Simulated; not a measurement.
**C2H6BN: one molecule under many settings**

Aim: run C2H6BN under a spread of inputs, and see what each costs and gives.

Method: the settings change from run to run; program: unnamed code, Gaussian basis.

### Step 1. The molecule

The structure was relaxed beforehand with PBE0-D4 in a triple-zeta def2 set.

SMILES `BC(C)=N`, 10 atoms, charge 0, spin multiplicity 1.

Atoms are counted from 1 here; the program's logs count them from 0.

Bond lengths: B1–C2 1.551 Å, B1–H5 1.195 Å, B1–H6 1.197 Å, C2–C3 1.490 Å, C2–N4 1.281 Å, C3–H7 1.095 Å, C3–H8 1.091 Å, C3–H9 1.094 Å, N4–H10 1.025 Å. Angles: C2–B1–H5 119.7°, C2–B1–H6 119.9°, H5–B1–H6 120.0°, B1–C2–C3 125.5°, B1–C2–N4 114.4°, C3–C2–N4 119.4°, C2–C3–H7 110.2°, C2–C3–H8 110.4°, C2–C3–H9 110.4°, H7–C3–H8 109.2°, H7–C3–H9 106.7°, H8–C3–H9 109.8°, C2–N4–H10 111.6°.

### Step 2. r2SCAN0/def2-SVP

Options: charge +1, multiplicity 2, D3(BJ) with three-body dispersion.

in.yaml reads:

```yaml
crystal:
  periodic: [false, false, false]
  atoms:
    - {symbol: B, position_ang: [-0.858939, 1.003994, -0.545533]}
    - {symbol: C, position_ang: [0.223684, -0.053144, -0.204541]}
    - {symbol: C, position_ang: [0.197505, -0.972905, 0.967731]}
    - {symbol: N, position_ang: [1.287917, 0.031787, -0.912746]}
    - {symbol: H, position_ang: [-1.283734, 1.077844, -1.660514]}
    - {symbol: H, position_ang: [-1.172445, 1.821915, 0.270283]}
    - {symbol: H, position_ang: [-0.619441, -1.694075, 0.865050]}
    - {symbol: H, position_ang: [1.143144, -1.510249, 1.051556]}
    - {symbol: H, position_ang: [0.007283, -0.412030, 1.887612]}
    - {symbol: H, position_ang: [1.158125, 0.655764, -1.715898]}
basis:
  gaussian: {orbitals: def2-SVP}
total_charge: 1
magnetization: {spin_polarized: true, initial_magnetization: 1}
hamiltonian: {xc: {name: r2SCAN0}, dispersion: d3bjatm}
```

Command:

```console
$ dft run in.yaml --threads 2 --pin off --events-out ev --progress --plain --max-ram 4352MiB
```

Standard output:

```text
Functional definition: r2SCAN0
  name "r2SCAN0"
  cite "Bursch, Neugebauer, Ehlert & Grimme, J. Chem. Phys. 156, 134105 (2022) doi:10.1063/5.0086040"
  cite "Furness, Kaplan, Ning, Perdew & Sun, J. Phys. Chem. Lett. 11, 8208 (2020) doi:10.1021/acs.jpclett.0c02405"
  cite "Furness, Kaplan, Ning, Perdew & Sun, J. Phys. Chem. Lett. 11, 9248 (2020) doi:10.1021/acs.jpclett.0c03077"
  parent r2scan
  parameter a = 0.25
  parameter k0 = 0.174
  parameter k1 = 0.065
  parameter a1 = 4.9479
  exchange = (1 - a)*r2scan_x(k0 = k0, k1 = k1, a1 = a1) + a*exact_x
  correlation = r2scan_c
990 factors; their error is unknown
mean field evaluation 1: about -4308.1249 eV, gradient 4.6e1 eV
mean field evaluation 2: about -4263.3101 eV, gradient 9.2e1 eV
mean field evaluation 4: about -4319.6106 eV, gradient 1.4e1 eV
mean field evaluation 8: about -4320.7662 eV, gradient 5.1e-1 eV
mean field evaluation 16: about -4320.7719 eV, gradient 2.8e-2 eV
mean field evaluation 32: about -4320.5948 eV, gradient 1.8e0 eV
mean field -4320.77190486 eV, -158.7854387792 hartree, gradient 2.6e-5 eV, S^2 0.769637; 2 other end points of the search recorded, 0 dependent functions left out
reference -4320.77191292 eV, -158.7854390754 hartree; 15, 14 occupied and 71, 72 virtual orbitals, 990 factors
Total energy: -4320.82398413 eV, -158.7873526570 hartree
```

It took 6.5 s on 2 threads of Arm Neoverse V1, shared host.

⟨S²⟩ 0.770.

### Step 3. SVWN5/6-31++G**

Set apart from the defaults: density fitting with cc-pVTZ-jkfit.

Edit in.yaml of step 2 so:

```diff
@@ -14,5 +14,3 @@
 basis:
-  gaussian: {orbitals: def2-SVP}
-total_charge: 1
-magnetization: {spin_polarized: true, initial_magnetization: 1}
-hamiltonian: {xc: {name: r2SCAN0}, dispersion: d3bjatm}
+  gaussian: {orbitals: "6-31++G**", fitting: {mean_field: cc-pVTZ-jkfit}}
+hamiltonian: {xc: {name: SVWN5}}
```

Launched as before.

Standard output:

```text
Functional definition: SVWN5
  name "SVWN5"
  cite "Dirac, Proc. Camb. Phil. Soc. 26, 376 (1930) doi:10.1017/S0305004100016108"
  cite "Slater, Phys. Rev. 81, 385 (1951) doi:10.1103/PhysRev.81.385"
  cite "Vosko, Wilk & Nusair, Can. J. Phys. 58, 1200 (1980) doi:10.1139/p80-159"
  exchange = slater_x
  correlation = vwn5_c
496 factors; integrals over basis functions are off by at most 1.6e-1 eV
mean field evaluation 1: about -4282.9279 eV, gradient 7.3e1 eV
mean field evaluation 2: about -4234.3245 eV, gradient 1.4e2 eV
mean field evaluation 4: about -4295.9522 eV, gradient 1.6e1 eV
mean field evaluation 8: about -4296.5403 eV, gradient 1.2e-1 eV
mean field evaluation 16: about -4296.5412 eV, gradient 3.1e-5 eV
mean field -4296.54122173 eV, -157.8949775982 hartree, gradient 3.1e-5 eV, S^2 0.000000; 0 other end points of the search recorded, 0 dependent functions left out
reference -4296.54130310 eV, -157.8949805888 hartree; 15, 15 occupied and 97, 97 virtual orbitals, 496 factors
Total energy: -4296.54130310 eV, -157.8949805888 hartree
```

Wall time 0.85 s (2 threads of Arm Neoverse V1, shared host).

### Step 4. BHLYP/cc-pVTZ-DK

Set apart from the defaults: unrestricted orbitals, D3(BJ) with three-body dispersion, the search for lower states set to off.

Edit in.yaml of step 3 so:

```diff
@@ -14,3 +14,6 @@
 basis:
-  gaussian: {orbitals: "6-31++G**", fitting: {mean_field: cc-pVTZ-jkfit}}
-hamiltonian: {xc: {name: SVWN5}}
+  gaussian: {orbitals: cc-pVTZ-DK}
+magnetization: {spin_polarized: true, initial_magnetization: 0}
+hamiltonian: {xc: {name: BHLYP}, dispersion: d3bjatm}
+scf: {lower_state_search: off}
+output: {forces: true}
```

Launched as before.

Standard output, shortened:

```text
Functional definition: BHLYP
  name "BHLYP"
  cite "Becke, J. Chem. Phys. 98, 1372 (1993) doi:10.1063/1.464304"
  cite "Becke, Phys. Rev. A 38, 3098 (1988) doi:10.1103/PhysRevA.38.3098"
  cite "Lee, Yang & Parr, Phys. Rev. B 37, 785 (1988) doi:10.1103/PhysRevB.37.785"
[...]
1191 factors; their error is unknown
[...]
mean field -4337.53754945 eV, -159.4015648539 hartree, gradient 2.8e-6 eV, S^2 0.000000; 0 other end points of the search recorded, 0 dependent functions left out
[...]
reference -4337.53771985 eV, -159.4015711157 hartree; 15, 15 occupied and 189, 189 virtual orbitals, 1191 factors
Total energy: -4337.75809744 eV, -159.4096698427 hartree
Relativity: scalar
Atom 0 at    -0.858939     1.003994    -0.545533 Å, force    -0.191437     0.200843    -0.045812 eV/Å
Atom 1 at     0.223684    -0.053144    -0.204541 Å, force     0.637220     0.150289    -0.430310 eV/Å
Atom 2 at     0.197505    -0.972905     0.967731 Å, force    -0.023937    -0.143806     0.208327 eV/Å
Atom 3 at     1.287917     0.031787    -0.912746 Å, force    -0.641340     0.110949     0.034847 eV/Å
Atom 4 at    -1.283734     1.077844    -1.660514 Å, force     0.104721    -0.010258     0.290231 eV/Å
Atom 5 at    -1.172445     1.821915     0.270283 Å, force     0.041205    -0.238639    -0.192443 eV/Å
Atom 6 at    -0.619441    -1.694075     0.865050 Å, force     0.238144     0.195693     0.024799 eV/Å
Atom 7 at     1.143144    -1.510249     1.051556 Å, force    -0.293151     0.170770    -0.029716 eV/Å
Atom 8 at     0.007283    -0.412030     1.887612 Å, force     0.066075    -0.156448    -0.255215 eV/Å
Atom 9 at     1.158125     0.655764    -1.715898 Å, force     0.062501    -0.279392     0.395292 eV/Å
Dipole moment:    -0.336139     0.034525     0.088723 e Å
Checks for a lower state left out: stability, starts, cluster_reference, orbital_swaps, neighbouring_geometries, increment
```

Wall time 6 s (2 threads of Arm Neoverse V1, shared host); peak memory 0.48 GiB.

Largest force 0.783 eV/Å, dipole 1.68 D, ⟨S²⟩ 0.000.

### Step 5. PBE0-DH/pcseg-2

This run has multiplicity 3, the search for lower states set to full.

Edit in.yaml of step 4 so:

```diff
@@ -14,6 +14,5 @@
 basis:
-  gaussian: {orbitals: cc-pVTZ-DK}
-magnetization: {spin_polarized: true, initial_magnetization: 0}
-hamiltonian: {xc: {name: BHLYP}, dispersion: d3bjatm}
-scf: {lower_state_search: off}
-output: {forces: true}
+  gaussian: {orbitals: pcseg-2}
+magnetization: {spin_polarized: true, initial_magnetization: 2}
+hamiltonian: {xc: {name: PBE0-DH}}
+scf: {lower_state_search: full}
```

Same command.

Standard output, shortened:

```text
Functional definition: PBE0-DH
  name "PBE0-DH"
  cite "Brémond & Adamo, J. Chem. Phys. 135, 024106 (2011) doi:10.1063/1.3604569"
  cite "Perdew, Burke & Ernzerhof, Phys. Rev. Lett. 77, 3865 (1996) doi:10.1103/PhysRevLett.77.3865"
[...]
1188 factors; integrals over basis functions are off by at most 1.1e-3 eV
[...]
mean field -4327.13300768 eV, -159.0192049961 hartree, gradient 4.5e-6 eV, S^2 2.016639; 10 other end points of the search recorded, 0 dependent functions left out
4 core orbitals not correlated: weight in the atoms' cores, before any rotation towards them, 1.000 or more for the frozen orbitals, at most 0.000 for the correlated occupied ones
reference -4327.13303591 eV, -159.0192060334 hartree; 12, 10 occupied and 188, 190 virtual orbitals, 1188 factors
second order -20.80402361 eV of doubles, -0.00000000 eV of singles
Total energy: -4329.73353886 eV, -159.1147727542 hartree
```

Run time: 61 s. Hardware: 2 threads of Arm Neoverse V1, shared host; peak memory 0.54 GiB.

⟨S²⟩ 2.017.

### Step 6. PBEsol/def2-mTZVPP

Options: atoms shaken by 0.08 Å, D4 dispersion.

in.yaml reads:

```yaml
crystal:
  periodic: [false, false, false]
  atoms:
    - {symbol: B, position_ang: [-0.691073, 0.908024, -0.604614]}
    - {symbol: C, position_ang: [0.244041, -0.040914, -0.088816]}
    - {symbol: C, position_ang: [0.287151, -1.019991, 1.004359]}
    - {symbol: N, position_ang: [1.290192, 0.123273, -0.941228]}
    - {symbol: H, position_ang: [-1.245030, 1.119085, -1.726347]}
    - {symbol: H, position_ang: [-1.115378, 1.713346, 0.228535]}
    - {symbol: H, position_ang: [-0.757473, -1.772794, 0.898694]}
    - {symbol: H, position_ang: [1.199193, -1.493326, 1.069438]}
    - {symbol: H, position_ang: [0.115232, -0.285206, 1.881138]}
    - {symbol: H, position_ang: [1.173929, 0.594005, -1.630906]}
basis:
  gaussian: {orbitals: def2-mTZVPP}
hamiltonian: {xc: {name: PBEsol}, dispersion: d4}
output: {forces: true}
```

Launched as before.

Standard output, shortened:

```text
Functional definition: PBEsol
  name "PBEsol"
  cite "Perdew et al., Phys. Rev. Lett. 100, 136406 (2008) doi:10.1103/PhysRevLett.100.136406"
  cite "Perdew, Burke & Ernzerhof, Phys. Rev. Lett. 77, 3865 (1996) doi:10.1103/PhysRevLett.77.3865"
  parent pbesol
[...]
1044 factors; their error is unknown
[...]
mean field -4310.94964852 eV, -158.4244775163 hartree, gradient 6.9e-5 eV, S^2 0.000000; 0 other end points of the search recorded, 0 dependent functions left out
[...]
reference -4310.94968941 eV, -158.4244790191 hartree; 15, 15 occupied and 96, 96 virtual orbitals, 1044 factors
Total energy: -4310.99950816 eV, -158.4263098244 hartree
Atom 0 at    -0.691073     0.908024    -0.604614 Å, force    -3.590397     3.054656    -0.578124 eV/Å
Atom 1 at     0.244041    -0.040914    -0.088816 Å, force     3.575095    -2.780514    -3.297573 eV/Å
Atom 2 at     0.287151    -1.019991     1.004359 Å, force    -5.213959     1.537582     0.555120 eV/Å
Atom 3 at     1.290192     0.123273    -0.941228 Å, force     0.935212    -8.234409    14.108116 eV/Å
Atom 4 at    -1.245030     1.119085    -1.726347 Å, force     0.875459    -0.707573     0.846503 eV/Å
Atom 5 at    -1.115378     1.713346     0.228535 Å, force     0.374627     0.189349    -0.245543 eV/Å
Atom 6 at    -0.757473    -1.772794     0.898694 Å, force     3.042730     1.975566     0.478283 eV/Å
Atom 7 at     1.199193    -1.493326     1.069438 Å, force     2.237958    -1.569762     0.222217 eV/Å
Atom 8 at     0.115232    -0.285206     1.881138 Å, force     0.053812    -1.460218    -0.365019 eV/Å
Atom 9 at     1.173929     0.594005    -1.630906 Å, force    -2.290536     7.995323   -11.723979 eV/Å
Dipole moment:    -0.159658    -0.136926     0.140309 e Å
```

It took 1.7 s on 2 threads of Arm Neoverse V1, shared host.

Largest force 16.362 eV/Å, dipole 1.21 D.

### Step 7. rPW86-PBE/cc-pVTZ-DK

Set apart from the defaults: charge +1, multiplicity 2.

in.yaml reads:

```yaml
crystal:
  periodic: [false, false, false]
  atoms:
    - {symbol: B, position_ang: [-0.858939, 1.003994, -0.545533]}
    - {symbol: C, position_ang: [0.223684, -0.053144, -0.204541]}
    - {symbol: C, position_ang: [0.197505, -0.972905, 0.967731]}
    - {symbol: N, position_ang: [1.287917, 0.031787, -0.912746]}
    - {symbol: H, position_ang: [-1.283734, 1.077844, -1.660514]}
    - {symbol: H, position_ang: [-1.172445, 1.821915, 0.270283]}
    - {symbol: H, position_ang: [-0.619441, -1.694075, 0.865050]}
    - {symbol: H, position_ang: [1.143144, -1.510249, 1.051556]}
    - {symbol: H, position_ang: [0.007283, -0.412030, 1.887612]}
    - {symbol: H, position_ang: [1.158125, 0.655764, -1.715898]}
basis:
  gaussian: {orbitals: cc-pVTZ-DK}
total_charge: 1
magnetization: {spin_polarized: true, initial_magnetization: 1}
hamiltonian: {xc: {name: rPW86-PBE}}
```

Same command.

Standard output:

```text
Functional definition: rPW86-PBE
  name "rPW86-PBE"
  cite "Murray, Lee & Langreth, J. Chem. Theory Comput. 5, 2754 (2009) doi:10.1021/ct900365q"
  cite "Perdew, Burke & Ernzerhof, Phys. Rev. Lett. 77, 3865 (1996) doi:10.1103/PhysRevLett.77.3865"
  parent pbe
  exchange = rpw86_x
  correlation = pbe_c
1081 factors; their error is unknown
mean field evaluation 1: about -4317.3995 eV, gradient 6.8e1 eV
mean field evaluation 2: about -4191.0350 eV, gradient 1.5e2 eV
mean field evaluation 4: about -4327.4313 eV, gradient 5.1e1 eV
mean field evaluation 8: about -4340.7416 eV, gradient 1.3e0 eV
mean field evaluation 16: about -4340.7229 eV, gradient 2.4e-3 eV
mean field -4340.72285950 eV, -159.5186228390 hartree, gradient 1.2e-5 eV, S^2 0.754626; 1 other end points of the search recorded, 0 dependent functions left out
reference -4340.72296074 eV, -159.5186265595 hartree; 15, 14 occupied and 189, 190 virtual orbitals, 1081 factors
Total energy: -4340.72296074 eV, -159.5186265595 hartree
Relativity: scalar
```

Run time: 13 s. Hardware: 2 threads of Arm Neoverse V1, shared host; peak memory 0.33 GiB.

⟨S²⟩ 0.755.

### Step 8. PBE/aug-cc-pVTZ

This run has a point charge of 2.00 e beside it, D3(BJ) with three-body dispersion.

Edit in.yaml of step 7 so:

```diff
@@ -14,5 +14,3 @@
 basis:
-  gaussian: {orbitals: cc-pVTZ-DK}
-total_charge: 1
-magnetization: {spin_polarized: true, initial_magnetization: 1}
-hamiltonian: {xc: {name: rPW86-PBE}}
+  gaussian: {orbitals: aug-cc-pVTZ, point_charges: [{charge: 2.00, position_ang: [5.182, -0.587, -0.812]}]}
+hamiltonian: {xc: {name: PBE}, dispersion: d3bjatm}
```

The command is unchanged.

Standard output:

```text
Functional definition: PBE
  name "PBE"
  cite "Perdew, Burke & Ernzerhof, Phys. Rev. Lett. 77, 3865 (1996) doi:10.1103/PhysRevLett.77.3865"
  parent pbe
  parameter kappa = 0.804
  parameter beta = 0.06672455060314922
  exchange = pbe_x(kappa = kappa, mu = beta*pi^2/3)
  correlation = pbe_c(beta = beta)
1218 factors; their error is unknown
mean field evaluation 1: about -4319.0263 eV, gradient 8.0e1 eV
mean field evaluation 2: about -4248.2048 eV, gradient 1.6e2 eV
mean field evaluation 4: about -4333.7047 eV, gradient 2.0e1 eV
mean field evaluation 8: about -4334.4236 eV, gradient 7.1e0 eV
mean field evaluation 16: about -4334.5956 eV, gradient 4.8e-1 eV
a density is far from that of the atoms, so the factors are made again for it
1955 factors; integrals over basis functions are off by at most 8.9e-4 eV
mean field -4334.59580234 eV, -159.2934576413 hartree, gradient 5.0e-5 eV, S^2 0.000000; 0 other end points of the search recorded, 0 dependent functions left out
reference -4334.59591566 eV, -159.2934618060 hartree; 15, 15 occupied and 307, 307 virtual orbitals, 1955 factors
Total energy: -4334.76645016 eV, -159.2997288332 hartree
```

Wall time 24 s (2 threads of Arm Neoverse V1, shared host); peak memory 1.3 GiB.

### Step 9. r2SCAN50/STO-3G

Set apart from the defaults: atoms shaken by 0.15 Å, D3(BJ) dispersion, relativity set to none.

in.yaml reads:

```yaml
crystal:
  periodic: [false, false, false]
  atoms:
    - {symbol: B, position_ang: [-0.671842, 0.865939, -0.571305]}
    - {symbol: C, position_ang: [-0.047432, -0.050174, -0.214275]}
    - {symbol: C, position_ang: [0.423681, -0.666642, 0.905013]}
    - {symbol: N, position_ang: [1.327204, -0.063751, -0.922970]}
    - {symbol: H, position_ang: [-1.336915, 0.939333, -1.683982]}
    - {symbol: H, position_ang: [-1.621500, 1.608790, 0.224271]}
    - {symbol: H, position_ang: [-0.506799, -1.830885, 0.995190]}
    - {symbol: H, position_ang: [1.163278, -1.625871, 1.147304]}
    - {symbol: H, position_ang: [-0.000392, -0.494866, 1.936352]}
    - {symbol: H, position_ang: [1.104354, 0.498473, -1.684439]}
basis:
  gaussian: {orbitals: STO-3G}
hamiltonian: {xc: {name: r2SCAN50}, dispersion: d3bj, pseudopotentials: {relativity: none}}
```

Launched as before.

Standard output, shortened:

```text
Warning: the engine holds no damping parameters fitted to this dispersion correction and functional, so the run takes those fitted to r2scan50 beside the three-body term, which d3bj leaves out (hamiltonian.dispersion, under Limitations)
Functional definition: r2SCAN50
  name "r2SCAN50"
  cite "Bursch, Neugebauer, Ehlert & Grimme, J. Chem. Phys. 156, 134105 (2022) doi:10.1063/5.0086040"
  cite "Furness, Kaplan, Ning, Perdew & Sun, J. Phys. Chem. Lett. 11, 8208 (2020) doi:10.1021/acs.jpclett.0c02405"
  cite "Furness, Kaplan, Ning, Perdew & Sun, J. Phys. Chem. Lett. 11, 9248 (2020) doi:10.1021/acs.jpclett.0c03077"
  parent r2scan
[...]
354 factors; integrals over basis functions are off by at most 7.5e-5 eV
[...]
mean field -4267.56652309 eV, -156.8301770629 hartree, gradient 3.4e-5 eV, S^2 0.000000; 0 other end points of the search recorded, 0 dependent functions left out
reference -4267.56652649 eV, -156.8301771879 hartree; 15, 15 occupied and 11, 11 virtual orbitals, 354 factors
Total energy: -4267.63032081 eV, -156.8325215861 hartree
```

It took 1.2 s on 2 threads of Arm Neoverse V1, shared host.

### Step 10. RPBE/def2-TZVPD

This run has finite nuclei.

in.yaml reads:

```yaml
crystal:
  periodic: [false, false, false]
  atoms:
    - {symbol: B, position_ang: [-0.858939, 1.003994, -0.545533]}
    - {symbol: C, position_ang: [0.223684, -0.053144, -0.204541]}
    - {symbol: C, position_ang: [0.197505, -0.972905, 0.967731]}
    - {symbol: N, position_ang: [1.287917, 0.031787, -0.912746]}
    - {symbol: H, position_ang: [-1.283734, 1.077844, -1.660514]}
    - {symbol: H, position_ang: [-1.172445, 1.821915, 0.270283]}
    - {symbol: H, position_ang: [-0.619441, -1.694075, 0.865050]}
    - {symbol: H, position_ang: [1.143144, -1.510249, 1.051556]}
    - {symbol: H, position_ang: [0.007283, -0.412030, 1.887612]}
    - {symbol: H, position_ang: [1.158125, 0.655764, -1.715898]}
basis:
  gaussian: {orbitals: def2-TZVPD, nuclear_model: gaussian}
hamiltonian: {xc: {name: RPBE}}
output: {forces: true}
```

The command is unchanged.

Standard output, shortened:

```text
Functional definition: RPBE
  name "RPBE"
  cite "Hammer, Hansen & Nørskov, Phys. Rev. B 59, 7413 (1999) doi:10.1103/PhysRevB.59.7413"
  cite "Perdew, Burke & Ernzerhof, Phys. Rev. Lett. 77, 3865 (1996) doi:10.1103/PhysRevLett.77.3865"
[...]
998 factors; their error is unknown
[...]
mean field -4338.82779611 eV, -159.4489805439 hartree, gradient 3.6e-5 eV, S^2 0.000000; 0 other end points of the search recorded, 0 dependent functions left out
[...]
reference -4338.82784802 eV, -159.4489824515 hartree; 15, 15 occupied and 187, 187 virtual orbitals, 998 factors
Total energy: -4338.82784802 eV, -159.4489824515 hartree
Atom 0 at    -0.858939     1.003994    -0.545533 Å, force    -0.103586     0.060502    -0.041762 eV/Å
Atom 1 at     0.223684    -0.053144    -0.204541 Å, force    -0.835255    -0.047338     0.412104 eV/Å
Atom 2 at     0.197505    -0.972905     0.967731 Å, force     0.025293    -0.133816     0.135995 eV/Å
Atom 3 at     1.287917     0.031787    -0.912746 Å, force     1.065019    -0.071083    -0.367958 eV/Å
Atom 4 at    -1.283734     1.077844    -1.660514 Å, force    -0.095707     0.015134    -0.171784 eV/Å
Atom 5 at    -1.172445     1.821915     0.270283 Å, force    -0.033384     0.171045     0.118700 eV/Å
Atom 6 at    -0.619441    -1.694075     0.865050 Å, force    -0.216321    -0.193927    -0.004871 eV/Å
Atom 7 at     1.143144    -1.510249     1.051556 Å, force     0.242338    -0.173932     0.059996 eV/Å
Atom 8 at     0.007283    -0.412030     1.887612 Å, force    -0.054332     0.122385     0.249160 eV/Å
Atom 9 at     1.158125     0.655764    -1.715898 Å, force     0.005933     0.251029    -0.389580 eV/Å
Dipole moment:    -0.268079    -0.005376     0.094229 e Å
```

It took 4 s on 2 threads of Arm Neoverse V1, shared host.

Largest force 1.129 eV/Å, dipole 1.37 D.

### Step 11. The runs in one table

```
               level  charge  multiplicity               geometry  functions  energy (eV)    time
    r2SCAN0/def2-SVP       1             2                relaxed         86    -4320.824   6.5 s
     SVWN5/6-31++G**       0             1                relaxed        112    -4296.541  0.85 s
    BHLYP/cc-pVTZ-DK       0             1                relaxed        204    -4337.758     6 s
     PBE0-DH/pcseg-2       0             3                relaxed        204    -4329.734    61 s
  PBEsol/def2-mTZVPP       0             1                 shaken        111    -4311.000   1.7 s
rPW86-PBE/cc-pVTZ-DK       1             2                relaxed        204    -4340.723    13 s
     PBE/aug-cc-pVTZ       0             1  relaxed, point charge        322    -4334.766    24 s
     r2SCAN50/STO-3G       0             1                 shaken         26    -4267.630   1.2 s
     RPBE/def2-TZVPD       0             1                relaxed        202    -4338.828     4 s
```

### Step 12. Summary of results

| quantity | value |
| --- | --- |
| runs | 9 |
| quickest | SVWN5/6-31++G**, 0.85 s |
| slowest | PBE0-DH/pcseg-2, 61 s |
| spread of total energies, same state and geometry | 42.3 eV |
| dipole, same state and geometry | 1.37 to 1.68 D |

Run time spans a factor of 71, from SVWN5/6-31++G** to PBE0-DH/pcseg-2. The jobs differ in tasks and options as well as level. At the PBE0-D4/def2-TZVP geometry and in the same state, runs without warnings or point charges leave forces up to 1.13 eV/Å (RPBE/def2-TZVPD), against 16.4 eV/Å where the atoms were moved.
